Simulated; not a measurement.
**CoO: a hydrostatic pressure series**

A pressure series on CoO (-1 to 1 GPa): equation of state, axes and gap.

Computed with an electronic-structure code (DFT PBE, scalar-relativistic, plane waves, PAW, unless a step's input says otherwise).

1 further run of the same task is left out (set aside as unsound or not needed).

## Step 1: The structure to begin with

Symmetry: R3m, No. 160, trigonal system. The conventional cell has a = 3.205 Å, b = 3.205 Å, c = 7.647 Å, α = 90.00°, β = 90.00°, γ = 120.00°. Co (site symmetry 3m) is surrounded by 4 O at 1.89 to 1.96 Å. O (site symmetry 3m) has 4 Co at 1.89 to 1.96 Å as nearest neighbours.

Coordinates:

```cif
data_structure
_symmetry_space_group_name_H-M 'P 1'
_symmetry_Int_Tables_number 1
_cell_length_a 5.4235
_cell_length_b 5.4235
_cell_length_c 5.4235
_cell_angle_alpha 34.369
_cell_angle_beta 34.369
_cell_angle_gamma 34.369
_cell_volume 45.34
loop_
_atom_site_label
_atom_site_type_symbol
_atom_site_fract_x
_atom_site_fract_y
_atom_site_fract_z
_atom_site_occupancy
Co1 Co 0.99931 0.99931 0.99931 1
Co2 Co 0.49931 0.49931 0.49931 1
O1 O 0.37569 0.37569 0.37569 1
O2 O 0.87569 0.87569 0.87569 1
```

It goes back to an entry of the Materials Project, which need not be the stable form.

It is the result of an earlier relaxation at this level (volume 11.34 Å³/atom; gap on the mesh: 0.05 eV, site moments up to 2.0 μB).

## Step 2: -1 GPa

File input.yaml:

```yaml
crystal:
  lattice:
    - [1.607619458, 0.9281595268, 5.1148385578]
    - [-1.607619458, 0.9281595268, 5.1148385578]
    - [0.0, -1.8563190536, 5.1148385578]
  atoms:
    - { symbol: Co, position: [0.9993077707, 0.9993077707, 0.9993077707], spin: -2.25 }
    - { symbol: Co, position: [0.4993077506, 0.4993077506, 0.4993077506], spin: 2.25 }
    - { symbol: O, position: [0.3756917426, 0.3756917426, 0.3756917426], spin: -0.15 }
    - { symbol: O, position: [0.8756920861, 0.8756920861, 0.8756920861], spin: 0.15 }
basis:
  ecutwfc: 420
kpoints:
  mp_grid: { grid: [12, 12, 12] }
hamiltonian:
  xc: pbe
scf:
  occupations: { method: gaussian, width: 0.01 }
output:
  forces: true
  stress: true
  eigenvalues: true
  populations: true
magnetization:
  spin_polarized: true
relax:
  adjacent_minimum: "off"
  f_tol: 0.008
  max_steps: 50
  cell: { stress_tol: 0.08, p_target: -1.0 }
```

The run is started by

```sh
> dft run input.yaml --threads 1 --pin off --max-ram 2560MiB --backend cpu --events-out ev --progress --plain --runs-dir out
```

Output:

```text
Warning: RAYON_NUM_THREADS=1 ignored (pool sized by the plan → 1); use --threads N
basis.fft_grid_basis auto: the FFT boxes are laid along the combinations [[1, 0, -1], [0, 1, -1], [0, 0, 1]] of the cell's own vectors, 3.215, 3.215 and 5.441 Å long. The dense box has 24×24×40 points. Along the cell's own vectors, as sized, it would have 40×40×40, 2.78 times as many. Of the 6 symmetry operations that the crystal satisfies within crystal.symmetry.tolerance (time reversal apart; of a slab, those that keep its plane) the dense box along the cell's own vectors carries 6, and the one as laid loses 4 of those. basis.fft_grid_basis: typed keeps the cell's own vectors: state it where this run's energies or levels are differenced outside the engine with another run's, or held beside a run that keeps those vectors.
Engine: dft, aarch64-unknown-linux-gnu
Pseudopotentials: kind: paw
Pseudopotential: Co, paw, valence charge 17, recommended cutoff 420 eV (normal), Co.paw
Pseudopotential: O, paw, valence charge 6, recommended cutoff 420 eV (normal), O.paw
Functional definition: PBE
  parameter kappa = 0.804
  parameter beta = 0.06672455060314922
  exchange = pbe_x(kappa = kappa, mu = beta*pi^2/3)
  correlation = pbe_c(beta = beta)
Crystal: 4 atoms, lattice volume = 45.792 Å³
Basis set: ecut = 420 eV, 911 PW (Γ), FFT grids on a1−a3, a2−a3, a3, exchange–correlation on 48×48×80 points (8 copies of the dense FFT grid, shifted against one another)
Bands: 31, of which v1, the nominal top of the filled ones, is band 23 counted from 1 (22 counted from 0)
Symmetry: 6 space group operations
Space group: R3m (ITA 160), of the structure as read, at distance tolerance 3.6e-5 Å
Magnetic group: BNS 160.68 (UNI 1298), of the structure as read, at distance tolerance 3.6e-5 Å
k-points: 189 of 1728 (time reversal used)
Non-local potential: Co, projectors of the file, l = 0: 3, l = 1: 2, l = 2: 3, l = 3: 1
Non-local potential: O, projectors of the file, l = 0: 2, l = 1: 2, l = 2: 1
PAW form: soft (Blöchl's): semilocal exchange-correlation on the pseudo side does not see the compensation charge
PAW one-centre angular grid: Co, 590 points (default); XC on 64 Gauss nodes
PAW one-centre angular grid: O, 110 points (default); XC on 64 Gauss nodes
Initial density: superposition of atomic densities (chi_scale 0.1, normalization cell, long waves kept (reshape's long-wave potential 0.00 eV rms))
Starting moments: Σ|m| = 4.8 μB on 4 of 4 sites
Starting magnetic order: antiferromagnet; a translation exchanges its spin sublattices: spin-degenerate at every k-point
Initial wavefunctions: pseudopotential atomic-orbital guess
Functional: x = pbe(κ = 0.804, μ = 0.2195149727645171), c = pbe(β = 0.06672455060314922)
WARN: the translation (0.5, 0.5, 0.5) carries every atom to within crystal.symmetry.tolerance of an atom of its element with the starting moment reversed, but both spin channels are solved: site 2 translated lies 5.95e-7 (fractional; 5.27e-6 Å) from site 3 (counted from 0 in this solve's list of atoms, which can differ from the deck's where the deck declares a space group, asks for a supercell or sets defects), and one channel is solved only where every such distance is under 5.68e-14 (fractional). A two-channel solve makes about twice the Hamiltonian applications of a one-channel solve. Where the deck types every atom, coordinates typed digit for digit as the partner's plus the translation, between 0 and 1 (0.2553 and 0.7553), lie under that distance; relaxed ones, or ones converted from Cartesian, may not. crystal.symmetry.spin_inversion_symmetry: false solves both channels without this notice (see the input reference for what else it changes)
SCF iter   1: F=—  HF=-11381.599447 eV  |F-HF|=—  |Δ(HF+E_count)|=         —  Δρ=1.02e-1 (↑1.02e-1 ↓1.02e-1)  dr2=1.42e1  dr2_m=1.51e-1  M=0.000 μB ∫|m|=4.363 μB  β_m=0.30  ethr=3.10e-3  ⟨swp⟩=5.0  Hψ=43564  notcnv=0  defer=1
Mixer restart at iter 1: flushing history
preconditioner: auto → Kerker (q_TF=auto, 2.730 Å⁻¹)  [metal: Δε(μ)=0.002 eV  Ē_g=10.668 eV  σ=0.010 eV  W_gap=0.14  n_scr=16 (ndim 8)  ℏωp=30.1 eV  f_vac=0.000  D(μ)=8.44/eV (n_scr^D=134)]
spin=Collinear: Kerker preconditioning applied to the charge; magnetization (m = ρ↑ − ρ↓) channel mixes plain (no charge-response kernel on spin).
SCF iter   2: F=—  HF=-11382.111327 eV  |F-HF|=—  |Δ(HF+E_count)|=   5.12e-1  Δρ=4.33e-2 (↑4.33e-2 ↓4.33e-2)  dr2=2.78e0  dr2_m=9.44e-2  M=0.000 μB ∫|m|=4.434 μB  β_m=0.39  ethr=3.10e-3  ⟨swp⟩=3.0  Hψ=27216  notcnv=0  defer=1093
SCF iter   3: F=—  HF=-11383.668618 eV  |F-HF|=—  |Δ(HF+E_count)|=    1.56e0  Δρ=2.25e-2 (↑2.25e-2 ↓2.25e-2)  dr2=4.67e-1  dr2_m=5.33e-2  M=0.000 μB ∫|m|=4.537 μB  β_m=0.64  ethr=3.10e-3  ⟨swp⟩=2.1  Hψ=18259  notcnv=0  defer=1092
SCF iter   4: F=—  HF=-11384.861398 eV  |F-HF|=—  |Δ(HF+E_count)|=    1.19e0  Δρ=1.71e-2 (↑1.71e-2 ↓1.71e-2)  dr2=2.39e-1  dr2_m=3.50e-2  M=0.000 μB ∫|m|=4.716 μB  β_m=0.82  ethr=1.02e-3  ⟨swp⟩=2.2  Hψ=20485  notcnv=0  defer=1084
SCF iter   5: F=—  HF=-11385.040611 eV  |F-HF|=—  |Δ(HF+E_count)|=         —  Δρ=8.88e-3 (↑8.81e-3 ↓8.88e-3)  dr2=5.17e-2  dr2_m=2.17e-2  M=-0.000 μB ∫|m|=4.903 μB  β_m=0.82  ethr=5.19e-4  ⟨swp⟩=2.0  Hψ=18349  notcnv=0  defer=1084
Mixer restart at iter 5: flushing history
SCF iter   6: F=—  HF=-11385.050816 eV  |F-HF|=—  |Δ(HF+E_count)|=   1.02e-2  Δρ=3.72e-3 (↑3.72e-3 ↓3.62e-3)  dr2=1.13e-2  dr2_m=2.89e-3  M=0.000 μB ∫|m|=4.922 μB  β_m=0.91  ethr=1.12e-4  ⟨swp⟩=2.0  Hψ=22351  notcnv=0  defer=1084
SCF iter   7: F=—  HF=-11385.053505 eV  |F-HF|=—  |Δ(HF+E_count)|=   2.69e-3  Δρ=2.08e-3 (↑2.08e-3 ↓2.07e-3)  dr2=4.92e-3  dr2_m=3.00e-5  M=-0.000 μB ∫|m|=4.924 μB  β_m=0.83  ethr=2.45e-5  ⟨swp⟩=2.9  Hψ=21244  notcnv=0  defer=1084
SCF iter   8: F=—  HF=-11385.053106 eV  |F-HF|=—  |Δ(HF+E_count)|=   3.99e-4  Δρ=1.20e-3 (↑1.20e-3 ↓1.18e-3)  dr2=1.81e-3  dr2_m=3.16e-6  M=0.000 μB ∫|m|=4.927 μB  β_m=0.75  ethr=1.07e-5  ⟨swp⟩=2.8  Hψ=21855  notcnv=0  defer=1084
SCF iter   9: F=—  HF=-11385.053041 eV  |F-HF|=—  |Δ(HF+E_count)|=   6.43e-5  Δρ=4.33e-4 (↑4.33e-4 ↓4.15e-4)  dr2=2.83e-4  dr2_m=5.35e-6  M=-0.000 μB ∫|m|=4.925 μB  β_m=0.87  ethr=3.94e-6  ⟨swp⟩=2.0  Hψ=16223  notcnv=0  defer=1084
SCF iter  10: F=—  HF=-11385.053187 eV  |F-HF|=—  |Δ(HF+E_count)|=   1.46e-4  Δρ=2.95e-4 (↑2.95e-4 ↓2.57e-4)  dr2=8.15e-5  dr2_m=6.75e-7  M=0.000 μB ∫|m|=4.924 μB  β_m=0.68  ethr=6.15e-7  ⟨swp⟩=2.0  Hψ=18572  notcnv=0  defer=1084
SCF iter  11: F=—  HF=-11385.053052 eV  |F-HF|=—  |Δ(HF+E_count)|=   1.35e-4  Δρ=1.03e-4 (↑8.24e-5 ↓1.03e-4)  dr2=5.60e-6  dr2_m=5.27e-7  M=-0.000 μB ∫|m|=4.924 μB  β_m=0.84  ethr=1.77e-7  ⟨swp⟩=2.8  Hψ=20696  notcnv=0  defer=1084
SCF iter  12: F=—  HF=-11385.053058 eV  |F-HF|=—  |Δ(HF+E_count)|=   6.37e-6  Δρ=3.62e-5 (↑3.60e-5 ↓3.62e-5)  dr2=1.19e-6  dr2_m=1.08e-8  M=0.000 μB ∫|m|=4.925 μB  β_m=0.90  ethr=1.22e-8  ⟨swp⟩=2.0  Hψ=20165  notcnv=0  defer=1084
SCF iter  13: F=—  HF=-11385.053058 eV  |F-HF|=—  |Δ(HF+E_count)|=   8.65e-8  Δρ=5.10e-6 (↑4.69e-6 ↓5.10e-6)  dr2=2.22e-8  dr2_m=6.84e-10  M=0.000 μB ∫|m|=4.925 μB  β_m=0.95  ethr=2.59e-9  ⟨swp⟩=2.3  Hψ=20054  notcnv=0  defer=1084
SCF iter  14: F=-11385.053058 eV  HF=-11385.053058 eV  |F-HF|=1.74e-9  |Δ(HF+E_count)|=   2.09e-8  Δρ=2.31e-6 (↑2.20e-6 ↓2.31e-6)  dr2=5.82e-9  dr2_m=1.22e-10  M=0.000 μB ∫|m|=4.925 μB  ethr=4.82e-11  ⟨swp⟩=8.0  Hψ=49540  notcnv=0
SCF 1 converged in 14 iterations: F = -11385.053058 eV  dr2 = 5.82e-9
relax step   1: F+E_penalty+E_count = -11385.05305840 eV  Δ(F+E_penalty+E_count) = +0.000e0 eV  max|allowed force component| = 8.465e-3 eV/Å  Δτ_max = 0.0000 Å  P = -1.300 GPa  Ω = 45.792 Å³  (14 SCF iters, dr2 threshold 1.00e-7 eV, accepted)
[... 13 lines left out ...]
relax step   2: F+E_penalty+E_count = -11385.05358145 eV  Δ(F+E_penalty+E_count) = -5.231e-4 eV  max|allowed force component| = 6.518e-3 eV/Å  Δτ_max = 0.0002 Å  P = -1.166 GPa  Ω = 45.748 Å³  energy of the carried Pulay correction = +1.798e-4 eV  (5 SCF iters, dr2 threshold 2.29e-7 eV, accepted)
[... 12 lines left out ...]
relax step   3: F+E_penalty+E_count = -11385.05416689 eV  Δ(F+E_penalty+E_count) = -5.854e-4 eV  max|allowed force component| = 1.752e-3 eV/Å  Δτ_max = 0.0003 Å  P = -1.004 GPa  Ω = 45.695 Å³  energy of the carried Pulay correction = +3.994e-4 eV  (7 SCF iters, dr2 threshold 8.49e-8 eV, accepted)
[... 13 lines left out ...]
relax step   4: F+E_penalty+E_count = -11385.05377820 eV  Δ(F+E_penalty+E_count) = +3.887e-4 eV  max|allowed force component| = 1.709e-3 eV/Å  Δτ_max = 0.0000 Å  P = -1.017 GPa  Ω = 45.695 Å³  stress off target by 3.72e-2 GPa  SCF on the basis re-selected at this cell (its energy is not comparable with the rows above)  (8 SCF iters)
basis re-selected at this cell: Δ(F+E_penalty+E_count) = +3.887e-4 eV, ΔP = -0.014 GPa vs the last step (what re-selecting the basis moved, of the pressure what is left beyond the Pulay correction that the steps carried, after the strain that the cell walked since its last selection, with what the two solves' SCF thresholds leave and, on support functions, any second-order correction that the steps lacked; it is no measure of the basis error at this ecutwfc). This SCF's stress stands 3.72e-2 GPa from its target on what of the cell is left free (relax.cell.stress_tol is 8.00e-2 GPa) and its largest allowed force component is 1.71e-3 eV/Å (relax.f_tol is 8.00e-3 eV/Å): within both
SCF converged after 8 iterations
Magnetization: -0.0000 μB (23.0000 up, 23.0000 down)
Absolute magnetization: 4.9191 μB (∫|ρ↑−ρ↓|, with the PAW one-centre terms)
Spin contamination: 2.4794 ħ² per cell (⟨S²⟩ above its minimum at these occupations)
Per-site moments (μB) at R_I (Å): [(-2.053275182737565, 0.7817742400927173), (2.0532712814013614, 0.7817722511751272), (-0.13937088271947784, 0.7817722511751272), (0.13937181302957508, 0.7817742400927173)]
Free energy (F): -11385.053778 eV
Harris-Foulkes:  -11385.053778 eV  (|F-HF|=1.82e-12)
Internal energy: -11385.053778 eV  (E = F + TS)
E sigma→0 (E₀):  -11385.053778 eV
Fermi energy:    11.387066 eV
--- Per-component energies (eV) ---
  E_band       = -734.811422
  E_kinetic    = 1238.784336
  E_local      = -7752.558945  (includes V_loc(G=0)·N_el)
  E_nonlocal   = 1024.296054
  E_hartree    = 3199.553848
  E_xc         = -457.751271
  E_vxc        = -588.188289  (∫ρ·V_xc dr)
  E_paw        = -3352.698326  (= ΣΔE_a)
  E_vpaw       = -1056.257638  (= ΣTr[D̂ρ^β])
  E_aug_tail   = 0.005222  (compensation charges beyond the density's cutoff)
  E_ewald      = -5284.684696
  E_smearing   = -0.000000  (= −TS)
  E_closure    = -0.000000  (closes the sum)
  Σ components = -11385.053778   (vs F -11385.053778, Δ=0.00e0)
--- Forces (eV/Å), atoms counted from 1 ---
  atom   1  Co    -0.00000000    -0.00000000    -0.00167050
  atom   2  Co    -0.00000000    -0.00000000    -0.00165497
  atom   3  O      0.00000000     0.00000000     0.00161296
  atom   4  O      0.00000000     0.00000000     0.00170830
  max |Σ_I F_I| component: 4.22e-6 eV/Å
--- Stress (GPa, compression-positive) ---
       -1.007289       0.000000      -0.000000
        0.000000      -1.007289       0.000000
       -0.000000       0.000000      -1.037249
  P = ⅓ Tr σ = -1.0173 GPa (-10.173 kbar)
--- Band table (eV; the first three rows and the last of 378) ---
  k-point 0 ↑: bands = ["-85.3210", "-82.6517", "-48.7735", "-48.5228", "-48.5228", "-46.1468", "-45.9223", "-45.9223", "-8.7738", "-8.0453", "4.3072", "5.2237", "5.2237", "5.3149", "6.1468", "6.1468", "9.1922", "9.1922", "9.4923", "10.2897", "10.2897", "11.0528", "11.0528", "11.4141", "13.0238", "13.3271", "13.3271", "16.9461", "18.7449", "24.6291", "24.6291"]
[... 3 lines left out ...]
--- Relaxed structure (3 steps of the walk, 3 accepted, 1 SCFs on fresh bases) ---
  F+E_penalty+E_count = -11385.05377820 eV   max|allowed force component| = 1.709e-3 eV/Å   (the final SCF, on the basis selected at the relaxed cell)
  cell:  # Å, volume = 45.6947 Å³
    - [1.6061427394527965, 0.9273069429800352, 5.113370482185024]
    - [-1.6061427394527965, 0.9273069429800352, 5.113370482185024]
    - [1.262077605912476e-19, -1.8546138859600705, 5.113370482185024]
  atoms:
    - { symbol: Co, position: [0.9992727128371305, 0.9992727128371305, 0.9992727128371305] }
    - { symbol: Co, position: [0.4992728617351345, 0.4992728617351345, 0.4992728617351345] }
    - { symbol: O, position: [0.3757271193200849, 0.3757271193200849, 0.3757271193200849] }
    - { symbol: O, position: [0.8757266561076499, 0.8757266561076499, 0.8757266561076499] }
--- Löwdin populations: 4 sites ---
  site symbol       q [e]    m [muB]
     0     Co     15.9598    -2.2181
     1     Co     15.9598     2.2181
     2      O      6.8901    -0.2005
     3      O      6.8901     0.2005
  spilling = 0.006527 (of n_electrons = 46.000000)
```

It took 4.3 min on 1 thread of Arm Neoverse V1, shared host; peak memory 0.68 GiB.

The steps of the relaxation:

```csv
step,E - E(step 1) (eV/cell),largest force component (eV/Å),pressure (GPa),volume (Å³)
1,0.0000,0.0085,-1.30,45.79
2,-0.0005,0.0065,-1.17,45.75
3,-0.0011,0.0018,-1.00,45.69
4,-0.0007,0.0017,-1.02,45.69
```

Step 1 is the start. Step 4 repeats the geometry before it on a plane-wave basis chosen anew for that cell, so its energy need not be comparable with the rows above.

«Before» is this run's own start.

|  | before | after | change |
| --- | --- | --- | --- |
| a (Å) | 5.441 | 5.439 | 0.0 % |
| b (Å) | 5.441 | 5.439 | 0.0 % |
| c (Å) | 5.441 | 5.439 | 0.0 % |
| α (°) | 34.37 | 34.35 | -0.1 % |
| β (°) | 34.37 | 34.35 | -0.1 % |
| γ (°) | 34.37 | 34.35 | -0.1 % |
| volume (Å³/atom) | 11.45 | 11.42 | -0.2 % |
| shortest distance (Å) | 1.897 | 1.895 | -0.1 % |
| space group (0.01 Å) | R3m | R3m | same |

Forces and stress were held to the start's 6 operations: a distortion of lower symmetry was not tested.

Site by site:

| atom | moment in the atom's sphere (μB) | Löwdin electrons |
| --- | --- | --- |
| Co1 | -2.05 | 15.96 |
| Co2 | 2.05 | 15.96 |
| O3 | -0.14 | 6.89 |
| O4 | 0.14 | 6.89 |

The Löwdin counts miss 0.30 of the 46 electrons, which the atomic orbitals do not span, so they are no charges.

(Part 1 of 3 ends here.)
